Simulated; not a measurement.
**GeHO (doublet): PBE, r2SCAN, PBE0, B3LYP, wB97M-V, B2PLYP, PBE-QIDH, RPA-PBE over vertical spin and charge gaps, cc-pVDZ**

How well do these functionals follow the top wave-function level for GeHO (doublet) over vertical spin and charge gaps?

Method: cc-pVDZ, all electrons in the functionals, frozen cores in the correlation of double hybrids and RPA; program: unnamed code, Gaussian basis.

Plan: PBE, r2SCAN, PBE0, B3LYP, wB97M-V, B2PLYP, PBE-QIDH, RPA-PBE, at charge 0, doublet; charge 0, quartet; charge 1, singlet; charge 1, triplet (not every functional at every point).

7 further runs of the same task are left out: 4 for a known fault of the program, 3 set aside as unsound or not needed.

## 1. What is computed

The geometry is a PBE0/def2-TZVP stationary point (not a proven minimum). No spin-orbit coupling is included. The filled d shell of Ge may be among the frozen orbitals whatever the setting's name suggests; the logs give the count.

3 atoms, charge 0, spin multiplicity 2.

Atoms are counted from 1 here; the program's logs count them from 0.

Bond lengths: Ge1–O2 1.651 Å, Ge1–H3 1.599 Å. Angles: O2–Ge1–H3 112.9°.

No dispersion term is added; wB97M-V holds VV10 nonlocal correlation. B3LYP takes the VWN-RPA correlation.

The geometry shown and the zero of energy belong to the point charge 0, doublet. The yardstick, UCCSDTQ, and other wave-function levels (R restricted, U unrestricted, valence and pair active spaces) come from earlier runs.

## 2. PBE, charge 0, doublet

The input, in.yaml:

```yaml
crystal:
  periodic: [false, false, false]
  atoms:
    - {symbol: Ge, position_ang: [0.000000, -0.040516, 0.285357]}
    - {symbol: O, position_ang: [0.000000, 0.097280, -1.360296]}
    - {symbol: H, position_ang: [0.000000, 1.375714, 1.027442]}
basis:
  gaussian: {orbitals: cc-pVDZ}
magnetization: {spin_polarized: true, initial_magnetization: 1}
hamiltonian: {xc: {name: PBE}}
output: {orbitals: {seedname: orbitals}}
```

On the command line:

```
> dft run in.yaml --threads 1 --pin off --events-out ev --progress --plain --max-ram 2560MiB --backend cpu
```

Output, cut to the lines that bear on the results:

```text
Functional definition: PBE
  name "PBE"
  cite "Perdew, Burke & Ernzerhof, Phys. Rev. Lett. 77, 3865 (1996) doi:10.1103/PhysRevLett.77.3865"
  parent pbe
[...]
568 factors; their error is unknown
[...]
mean field -58568.34279565 eV, -2152.3468986914 hartree, gradient 7.2e-5 eV, S^2 0.753966; 0 other end points of the search recorded, 0 dependent functions left out
reference -58568.34282097 eV, -2152.3468996219 hartree; 21, 20 occupied and 25, 26 virtual orbitals, 568 factors
Total energy: -58568.34282097 eV, -2152.3468996219 hartree
```

Run time: 0.73 s. Hardware: 1 thread of AMD EPYC 7R13, shared host.

From the report: ⟨S²⟩ of the determinant 0.754 (pure doublet: 0.75).

## 3. PBE, charge 0, quartet

Edit in.yaml of step 2 so:

```diff
@@ -8,3 +8,3 @@
   gaussian: {orbitals: cc-pVDZ}
-magnetization: {spin_polarized: true, initial_magnetization: 1}
+magnetization: {spin_polarized: true, initial_magnetization: 3}
 hamiltonian: {xc: {name: PBE}}
```

The command is unchanged.

Output, cut to the lines that bear on the results:

```text
Functional definition: PBE
  name "PBE"
  cite "Perdew, Burke & Ernzerhof, Phys. Rev. Lett. 77, 3865 (1996) doi:10.1103/PhysRevLett.77.3865"
  parent pbe
[...]
568 factors; their error is unknown
[...]
mean field -58564.47350137 eV, -2152.2047047495 hartree, gradient 2.5e-6 eV, S^2 3.752943; 10 other end points of the search recorded, 0 dependent functions left out
reference -58564.47353024 eV, -2152.2047058105 hartree; 22, 19 occupied and 24, 27 virtual orbitals, 568 factors
Total energy: -58564.47353024 eV, -2152.2047058105 hartree
```

Run time: 5.5 s. Hardware: 1 thread of AMD EPYC 7R13, shared host.

From the report: ⟨S²⟩ of the determinant 3.753 (pure quartet: 3.75).

From charge 0, doublet: +3.869 eV.

## 4. PBE, charge 1, singlet

Edit in.yaml of step 3 so:

```diff
@@ -8,3 +8,4 @@
   gaussian: {orbitals: cc-pVDZ}
-magnetization: {spin_polarized: true, initial_magnetization: 3}
+total_charge: 1
+magnetization: {spin_polarized: true, initial_magnetization: 0}
 hamiltonian: {xc: {name: PBE}}
```

The command is unchanged.

Output, cut to the lines that bear on the results:

```text
Functional definition: PBE
  name "PBE"
  cite "Perdew, Burke & Ernzerhof, Phys. Rev. Lett. 77, 3865 (1996) doi:10.1103/PhysRevLett.77.3865"
  parent pbe
[...]
568 factors; their error is unknown
[...]
mean field -58558.78644942 eV, -2151.9957094450 hartree, gradient 1.3e-5 eV, S^2 0.000000; 6 other end points of the search recorded, 0 dependent functions left out
reference -58558.78647419 eV, -2151.9957103553 hartree; 20, 20 occupied and 26, 26 virtual orbitals, 568 factors
Total energy: -58558.78647419 eV, -2151.9957103553 hartree
```

Wall time 3 s (1 thread of AMD EPYC 7R13, shared host).

From the report: ⟨S²⟩ of the determinant 0.000 (pure singlet: 0.00).

From charge 0, doublet: +9.556 eV.

## 5. PBE, charge 1, triplet

Edit in.yaml of step 4 so:

```diff
@@ -9,3 +9,3 @@
 total_charge: 1
-magnetization: {spin_polarized: true, initial_magnetization: 0}
+magnetization: {spin_polarized: true, initial_magnetization: 2}
 hamiltonian: {xc: {name: PBE}}
```

The command is unchanged.

Output, cut to the lines that bear on the results:

```text
Functional definition: PBE
  name "PBE"
  cite "Perdew, Burke & Ernzerhof, Phys. Rev. Lett. 77, 3865 (1996) doi:10.1103/PhysRevLett.77.3865"
  parent pbe
[...]
568 factors; their error is unknown
[...]
mean field -58557.38255582 eV, -2151.9441173068 hartree, gradient 1.5e-5 eV, S^2 2.005493; 7 other end points of the search recorded, 0 dependent functions left out
reference -58557.38258109 eV, -2151.9441182355 hartree; 21, 19 occupied and 25, 27 virtual orbitals, 568 factors
Total energy: -58557.38258109 eV, -2151.9441182355 hartree
```

Wall time 2.3 s (1 thread of AMD EPYC 7R13, shared host).

From the report: ⟨S²⟩ of the determinant 2.005 (pure triplet: 2.00).

From charge 0, doublet: +10.960 eV.

## 6. r2SCAN, charge 0, doublet

Edit in.yaml of step 5 so:

```diff
@@ -8,5 +8,3 @@
   gaussian: {orbitals: cc-pVDZ}
-total_charge: 1
-magnetization: {spin_polarized: true, initial_magnetization: 2}
-hamiltonian: {xc: {name: PBE}}
-output: {orbitals: {seedname: orbitals}}
+magnetization: {spin_polarized: true, initial_magnetization: 1}
+hamiltonian: {xc: {name: r2SCAN}}
```

Launched as before.

Output, cut to the lines that bear on the results:

```text
Functional definition: r2SCAN
  name "r2SCAN"
  cite "Furness, Kaplan, Ning, Perdew & Sun, J. Phys. Chem. Lett. 11, 8208 (2020) doi:10.1021/acs.jpclett.0c02405"
  cite "Furness, Kaplan, Ning, Perdew & Sun, J. Phys. Chem. Lett. 11, 9248 (2020) doi:10.1021/acs.jpclett.0c03077"
  parent r2scan
[...]
568 factors; their error is unknown
[...]
mean field -58577.58677429 eV, -2152.6866086408 hartree, gradient 2.7e-5 eV, S^2 0.760992; 0 other end points of the search recorded, 0 dependent functions left out
reference -58577.58678265 eV, -2152.6866089478 hartree; 21, 20 occupied and 25, 26 virtual orbitals, 568 factors
Total energy: -58577.58678265 eV, -2152.6866089478 hartree
```

It took 2 s on 1 thread of AMD EPYC 7R13, shared host.

From the report: ⟨S²⟩ of the determinant 0.761 (pure doublet: 0.75).

## 7. r2SCAN, charge 0, quartet

Edit in.yaml of step 6 so:

```diff
@@ -8,3 +8,4 @@
   gaussian: {orbitals: cc-pVDZ}
-magnetization: {spin_polarized: true, initial_magnetization: 1}
+magnetization: {spin_polarized: true, initial_magnetization: 3}
 hamiltonian: {xc: {name: r2SCAN}}
+output: {forces: true}
```

The command is unchanged.

Output:

```text
Functional definition: r2SCAN
  name "r2SCAN"
  cite "Furness, Kaplan, Ning, Perdew & Sun, J. Phys. Chem. Lett. 11, 8208 (2020) doi:10.1021/acs.jpclett.0c02405"
  cite "Furness, Kaplan, Ning, Perdew & Sun, J. Phys. Chem. Lett. 11, 9248 (2020) doi:10.1021/acs.jpclett.0c03077"
  parent r2scan
  parameter k0 = 0.174
  parameter k1 = 0.065
  parameter a1 = 4.9479
  exchange = r2scan_x(k0 = k0, k1 = k1, a1 = a1)
  correlation = r2scan_c
568 factors; their error is unknown
mean field evaluation 1: about -58572.4551 eV, gradient 2.1e1 eV
mean field evaluation 2: about -58562.5426 eV, gradient 5.0e1 eV
mean field evaluation 4: about -58574.1115 eV, gradient 1.7e0 eV
mean field evaluation 8: about -58574.1278 eV, gradient 9.7e-2 eV
mean field evaluation 16: about -58574.1281 eV, gradient 4.2e-5 eV
mean field evaluation 32: about -58574.1231 eV, gradient 1.5e0 eV
mean field evaluation 64: about -58574.1281 eV, gradient 3.2e-4 eV
mean field -58574.13446321 eV, -2152.5597385485 hartree, gradient 2.1e-10 eV, S^2 3.757442; 5 other end points of the search recorded, 0 dependent functions left out
the calculation of the forces begins
reference -58574.13447241 eV, -2152.5597388867 hartree; 22, 19 occupied and 24, 27 virtual orbitals, 568 factors
Total energy: -58574.13447241 eV, -2152.5597388867 hartree
Atom 0 at     0.000000    -0.040516     0.285357 Å, force    -0.000000    -0.148107     7.668058 eV/Å
Atom 1 at     0.000000     0.097280    -1.360296 Å, force     0.000000     0.529314    -7.591927 eV/Å
Atom 2 at     0.000000     1.375714     1.027442 Å, force     0.000000    -0.381207    -0.076131 eV/Å
Dipole moment:     0.000000     0.000114     0.144778 e Å
```

Run time: 20 s. Hardware: 1 thread of AMD EPYC 7R13, shared host.

From the report: ⟨S²⟩ of the determinant 3.757 (pure quartet: 3.75).

From charge 0, doublet: +3.452 eV.

## 8. r2SCAN, charge 1, singlet

Edit in.yaml of step 7 so:

```diff
@@ -8,4 +8,4 @@
   gaussian: {orbitals: cc-pVDZ}
-magnetization: {spin_polarized: true, initial_magnetization: 3}
+total_charge: 1
+magnetization: {spin_polarized: true, initial_magnetization: 0}
 hamiltonian: {xc: {name: r2SCAN}}
-output: {forces: true}
```

Same command.

Output, cut to the lines that bear on the results:

```text
Functional definition: r2SCAN
  name "r2SCAN"
  cite "Furness, Kaplan, Ning, Perdew & Sun, J. Phys. Chem. Lett. 11, 8208 (2020) doi:10.1021/acs.jpclett.0c02405"
  cite "Furness, Kaplan, Ning, Perdew & Sun, J. Phys. Chem. Lett. 11, 9248 (2020) doi:10.1021/acs.jpclett.0c03077"
  parent r2scan
[...]
568 factors; their error is unknown
[...]
mean field -58567.78874322 eV, -2152.3265376402 hartree, gradient 2.6e-5 eV, S^2 0.329491; 4 other end points of the search recorded, 0 dependent functions left out
reference -58567.78875204 eV, -2152.3265379644 hartree; 20, 20 occupied and 26, 26 virtual orbitals, 568 factors
Total energy: -58567.78875204 eV, -2152.3265379644 hartree
```

It took 3.7 s on 1 thread of AMD EPYC 7R13, shared host.

From the report: ⟨S²⟩ of the determinant 0.329 (pure singlet: 0.00).

From charge 0, doublet: +9.798 eV.

## 9. r2SCAN, charge 1, triplet

Edit in.yaml of step 8 so:

```diff
@@ -9,3 +9,4 @@
 total_charge: 1
-magnetization: {spin_polarized: true, initial_magnetization: 0}
+magnetization: {spin_polarized: true, initial_magnetization: 2}
 hamiltonian: {xc: {name: r2SCAN}}
+output: {forces: true}
```

Same command.

Output:

```text
Functional definition: r2SCAN
  name "r2SCAN"
  cite "Furness, Kaplan, Ning, Perdew & Sun, J. Phys. Chem. Lett. 11, 8208 (2020) doi:10.1021/acs.jpclett.0c02405"
  cite "Furness, Kaplan, Ning, Perdew & Sun, J. Phys. Chem. Lett. 11, 9248 (2020) doi:10.1021/acs.jpclett.0c03077"
  parent r2scan
  parameter k0 = 0.174
  parameter k1 = 0.065
  parameter a1 = 4.9479
  exchange = r2scan_x(k0 = k0, k1 = k1, a1 = a1)
  correlation = r2scan_c
568 factors; their error is unknown
mean field evaluation 1: about -58534.3790 eV, gradient 8.0e1 eV
mean field evaluation 2: about -58308.4392 eV, gradient 1.5e2 eV
mean field evaluation 4: about -58562.1797 eV, gradient 2.9e1 eV
mean field evaluation 8: about -58566.8174 eV, gradient 1.8e-1 eV
mean field evaluation 16: about -58566.8071 eV, gradient 6.3e-4 eV
mean field evaluation 32: about -58566.7925 eV, gradient 1.6e0 eV
mean field -58566.80714919 eV, -2152.2904647250 hartree, gradient 4.4e-6 eV, S^2 2.012150; 3 other end points of the search recorded, 0 dependent functions left out
the calculation of the forces begins
reference -58566.80715808 eV, -2152.2904650519 hartree; 21, 19 occupied and 25, 27 virtual orbitals, 568 factors
Total energy: -58566.80715808 eV, -2152.2904650519 hartree
Atom 0 at     0.000000    -0.040516     0.285357 Å, force     0.000000    -0.514596     5.004854 eV/Å
Atom 1 at     0.000000     0.097280    -1.360296 Å, force    -0.000000     0.569093    -4.780108 eV/Å
Atom 2 at     0.000000     1.375714     1.027442 Å, force    -0.000000    -0.054498    -0.224746 eV/Å
Dipole moment:     0.000000     0.012529     0.441205 e Å
```

It took 4.5 s on 1 thread of AMD EPYC 7R13, shared host.

From the report: ⟨S²⟩ of the determinant 2.012 (pure triplet: 2.00).

From charge 0, doublet: +10.780 eV.

## 10. PBE0, charge 0, doublet

Edit in.yaml of step 9 so:

```diff
@@ -8,5 +8,4 @@
   gaussian: {orbitals: cc-pVDZ}
-total_charge: 1
-magnetization: {spin_polarized: true, initial_magnetization: 2}
-hamiltonian: {xc: {name: r2SCAN}}
-output: {forces: true}
+magnetization: {spin_polarized: true, initial_magnetization: 1}
+hamiltonian: {xc: {name: PBE0}}
+output: {orbitals: {seedname: orbitals}}
```

The command is unchanged.

Output, cut to the lines that bear on the results:

```text
Functional definition: PBE0
  name "PBE0"
  cite "Adamo & Barone, J. Chem. Phys. 110, 6158 (1999) doi:10.1063/1.478522"
  cite "Perdew, Burke & Ernzerhof, Phys. Rev. Lett. 77, 3865 (1996) doi:10.1103/PhysRevLett.77.3865"
  parent pbe
[...]
503 factors; integrals over basis functions are off by at most 1.2e-3 eV
[...]
mean field -58569.41673445 eV, -2152.3863652145 hartree, gradient 6.1e-5 eV, S^2 0.761313; 0 other end points of the search recorded, 0 dependent functions left out
reference -58569.41675360 eV, -2152.3863659184 hartree; 21, 20 occupied and 25, 26 virtual orbitals, 503 factors
Total energy: -58569.41675360 eV, -2152.3863659184 hartree
```

Run time: 1.2 s. Hardware: 1 thread of AMD EPYC 7R13, shared host.

From the report: ⟨S²⟩ of the determinant 0.761 (pure doublet: 0.75).

## 11. PBE0, charge 0, quartet

Edit in.yaml of step 10 so:

```diff
@@ -8,4 +8,4 @@
   gaussian: {orbitals: cc-pVDZ}
-magnetization: {spin_polarized: true, initial_magnetization: 1}
+magnetization: {spin_polarized: true, initial_magnetization: 3}
 hamiltonian: {xc: {name: PBE0}}
-output: {orbitals: {seedname: orbitals}}
+output: {forces: true, orbitals: {seedname: orbitals}}
```

The command is unchanged.

Output:

```text
Functional definition: PBE0
  name "PBE0"
  cite "Adamo & Barone, J. Chem. Phys. 110, 6158 (1999) doi:10.1063/1.478522"
  cite "Perdew, Burke & Ernzerhof, Phys. Rev. Lett. 77, 3865 (1996) doi:10.1103/PhysRevLett.77.3865"
  parent pbe
  parameter a = 0.25
  parameter kappa = 0.804
  parameter beta = 0.06672455060314922
  exchange = (1 - a)*pbe_x(kappa = kappa, mu = beta*pi^2/3) + a*exact_x
  correlation = pbe_c(beta = beta)
503 factors; integrals over basis functions are off by at most 1.2e-3 eV
mean field evaluation 1: about -58564.5807 eV, gradient 1.8e1 eV
mean field evaluation 2: about -58561.3474 eV, gradient 3.3e1 eV
mean field evaluation 4: about -58565.9878 eV, gradient 6.4e-1 eV
mean field evaluation 8: about -58566.0236 eV, gradient 2.5e-1 eV
mean field evaluation 16: about -58566.0293 eV, gradient 2.0e-3 eV
mean field evaluation 32: about -58566.0373 eV, gradient 1.9e0 eV
mean field -58566.05276750 eV, -2152.2627417093 hartree, gradient 2.1e-9 eV, S^2 3.755409; 3 other end points of the search recorded, 0 dependent functions left out
the calculation of the forces begins
reference -58566.05278924 eV, -2152.2627425083 hartree; 22, 19 occupied and 24, 27 virtual orbitals, 503 factors
Total energy: -58566.05278924 eV, -2152.2627425083 hartree
Atom 0 at     0.000000    -0.040516     0.285357 Å, force    -0.000000    -0.135842     7.588138 eV/Å
Atom 1 at     0.000000     0.097280    -1.360296 Å, force     0.000000     0.516964    -7.519341 eV/Å
Atom 2 at     0.000000     1.375714     1.027442 Å, force    -0.000000    -0.381122    -0.068797 eV/Å
Dipole moment:     0.000000    -0.004890     0.163107 e Å
```

It took 5.5 s on 1 thread of AMD EPYC 7R13, shared host.

From the report: ⟨S²⟩ of the determinant 3.755 (pure quartet: 3.75).

From charge 0, doublet: +3.364 eV.

## 12. PBE0, charge 1, singlet

Edit in.yaml of step 11 so:

```diff
@@ -8,4 +8,5 @@
   gaussian: {orbitals: cc-pVDZ}
-magnetization: {spin_polarized: true, initial_magnetization: 3}
+total_charge: 1
+magnetization: {spin_polarized: true, initial_magnetization: 0}
 hamiltonian: {xc: {name: PBE0}}
-output: {forces: true, orbitals: {seedname: orbitals}}
+output: {orbitals: {seedname: orbitals}}
```

Launched as before.

Output, cut to the lines that bear on the results:

```text
Functional definition: PBE0
  name "PBE0"
  cite "Adamo & Barone, J. Chem. Phys. 110, 6158 (1999) doi:10.1063/1.478522"
  cite "Perdew, Burke & Ernzerhof, Phys. Rev. Lett. 77, 3865 (1996) doi:10.1103/PhysRevLett.77.3865"
  parent pbe
[...]
500 factors; integrals over basis functions are off by at most 1.2e-3 eV
[...]
mean field -58559.66937202 eV, -2152.0281562523 hartree, gradient 9.5e-6 eV, S^2 0.404000; 5 other end points of the search recorded, 0 dependent functions left out
reference -58559.66939109 eV, -2152.0281569531 hartree; 20, 20 occupied and 26, 26 virtual orbitals, 500 factors
Total energy: -58559.66939109 eV, -2152.0281569531 hartree
```

It took 3.3 s on 1 thread of AMD EPYC 7R13, shared host.

From the report: ⟨S²⟩ of the determinant 0.404 (pure singlet: 0.00).

From charge 0, doublet: +9.747 eV.

## 13. PBE0, charge 1, triplet

Edit in.yaml of step 12 so:

```diff
@@ -9,4 +9,4 @@
 total_charge: 1
-magnetization: {spin_polarized: true, initial_magnetization: 0}
+magnetization: {spin_polarized: true, initial_magnetization: 2}
 hamiltonian: {xc: {name: PBE0}}
-output: {orbitals: {seedname: orbitals}}
+output: {forces: true, orbitals: {seedname: orbitals}}
```

Launched as before.

Output:

```text
Functional definition: PBE0
  name "PBE0"
  cite "Adamo & Barone, J. Chem. Phys. 110, 6158 (1999) doi:10.1063/1.478522"
  cite "Perdew, Burke & Ernzerhof, Phys. Rev. Lett. 77, 3865 (1996) doi:10.1103/PhysRevLett.77.3865"
  parent pbe
  parameter a = 0.25
  parameter kappa = 0.804
  parameter beta = 0.06672455060314922
  exchange = (1 - a)*pbe_x(kappa = kappa, mu = beta*pi^2/3) + a*exact_x
  correlation = pbe_c(beta = beta)
500 factors; integrals over basis functions are off by at most 1.2e-3 eV
mean field evaluation 1: about -58529.6236 eV, gradient 7.6e1 eV
mean field evaluation 2: about -58325.5845 eV, gradient 1.5e2 eV
mean field evaluation 4: about -58556.6911 eV, gradient 1.7e1 eV
mean field evaluation 8: about -58558.7046 eV, gradient 8.6e-1 eV
mean field evaluation 16: about -58558.7772 eV, gradient 1.9e-2 eV
mean field evaluation 32: about -58558.7772 eV, gradient 9.2e-7 eV
mean field -58558.77716887 eV, -2151.9953683911 hartree, gradient 9.3e-7 eV, S^2 2.009097; 3 other end points of the search recorded, 0 dependent functions left out
the calculation of the forces begins
reference -58558.77718798 eV, -2151.9953690935 hartree; 21, 19 occupied and 25, 27 virtual orbitals, 500 factors
Total energy: -58558.77718798 eV, -2151.9953690935 hartree
Atom 0 at     0.000000    -0.040516     0.285357 Å, force    -0.000000    -0.435486     5.046238 eV/Å
Atom 1 at     0.000000     0.097280    -1.360296 Å, force     0.000000     0.533061    -4.847330 eV/Å
Atom 2 at     0.000000     1.375714     1.027442 Å, force    -0.000000    -0.097576    -0.198909 eV/Å
Dipole moment:     0.000000     0.011712     0.459046 e Å
```

Wall time 3.2 s (1 thread of AMD EPYC 7R13, shared host).

From the report: ⟨S²⟩ of the determinant 2.009 (pure triplet: 2.00).

From charge 0, doublet: +10.640 eV.

## 14. B3LYP, charge 0, doublet

The input, in.yaml:

```yaml
crystal:
  periodic: [false, false, false]
  atoms:
    - {symbol: Ge, position_ang: [0.000000, -0.040516, 0.285357]}
    - {symbol: O, position_ang: [0.000000, 0.097280, -1.360296]}
    - {symbol: H, position_ang: [0.000000, 1.375714, 1.027442]}
basis:
  gaussian: {orbitals: cc-pVDZ}
magnetization: {spin_polarized: true, initial_magnetization: 1}
hamiltonian: {xc: {name: B3LYP}}
```

Launched as before.

Output, cut to the lines that bear on the results:

```text
Functional definition: B3LYP
  name "B3LYP"
  cite "Stephens, Devlin, Chabalowski & Frisch, J. Phys. Chem. 98, 11623 (1994) doi:10.1021/j100096a001"
  cite "Becke, Phys. Rev. A 38, 3098 (1988) doi:10.1103/PhysRevA.38.3098"
  cite "Lee, Yang & Parr, Phys. Rev. B 37, 785 (1988) doi:10.1103/PhysRevB.37.785"
  cite "Vosko, Wilk & Nusair, Can. J. Phys. 58, 1200 (1980) doi:10.1139/p80-159"
[...]
503 factors; integrals over basis functions are off by at most 1.2e-3 eV
[...]
mean field -58580.12032152 eV, -2152.7797147843 hartree, gradient 8.4e-5 eV, S^2 0.759674; 0 other end points of the search recorded, 0 dependent functions left out
reference -58580.12049436 eV, -2152.7797211358 hartree; 21, 20 occupied and 25, 26 virtual orbitals, 503 factors
Total energy: -58580.12049436 eV, -2152.7797211358 hartree
```

It took 1.2 s on 1 thread of AMD EPYC 7R13, shared host.

From the report: ⟨S²⟩ of the determinant 0.760 (pure doublet: 0.75).

## 15. B3LYP, charge 0, quartet

Edit in.yaml of step 14 so:

```diff
@@ -8,3 +8,3 @@
   gaussian: {orbitals: cc-pVDZ}
-magnetization: {spin_polarized: true, initial_magnetization: 1}
+magnetization: {spin_polarized: true, initial_magnetization: 3}
 hamiltonian: {xc: {name: B3LYP}}
```

The command is unchanged.

Output, cut to the lines that bear on the results:

```text
Functional definition: B3LYP
  name "B3LYP"
  cite "Stephens, Devlin, Chabalowski & Frisch, J. Phys. Chem. 98, 11623 (1994) doi:10.1021/j100096a001"
  cite "Becke, Phys. Rev. A 38, 3098 (1988) doi:10.1103/PhysRevA.38.3098"
  cite "Lee, Yang & Parr, Phys. Rev. B 37, 785 (1988) doi:10.1103/PhysRevB.37.785"
  cite "Vosko, Wilk & Nusair, Can. J. Phys. 58, 1200 (1980) doi:10.1139/p80-159"
[...]
503 factors; integrals over basis functions are off by at most 1.2e-3 eV
[...]
mean field -58576.50088084 eV, -2152.6467027924 hartree, gradient 1.5e-6 eV, S^2 3.755382; 3 other end points of the search recorded, 0 dependent functions left out
reference -58576.50106073 eV, -2152.6467094035 hartree; 22, 19 occupied and 24, 27 virtual orbitals, 503 factors
Total energy: -58576.50106073 eV, -2152.6467094035 hartree
```

It took 4 s on 1 thread of AMD EPYC 7R13, shared host.

From the report: ⟨S²⟩ of the determinant 3.755 (pure quartet: 3.75).

From charge 0, doublet: +3.619 eV.

(Continued in part 2 of 3.)
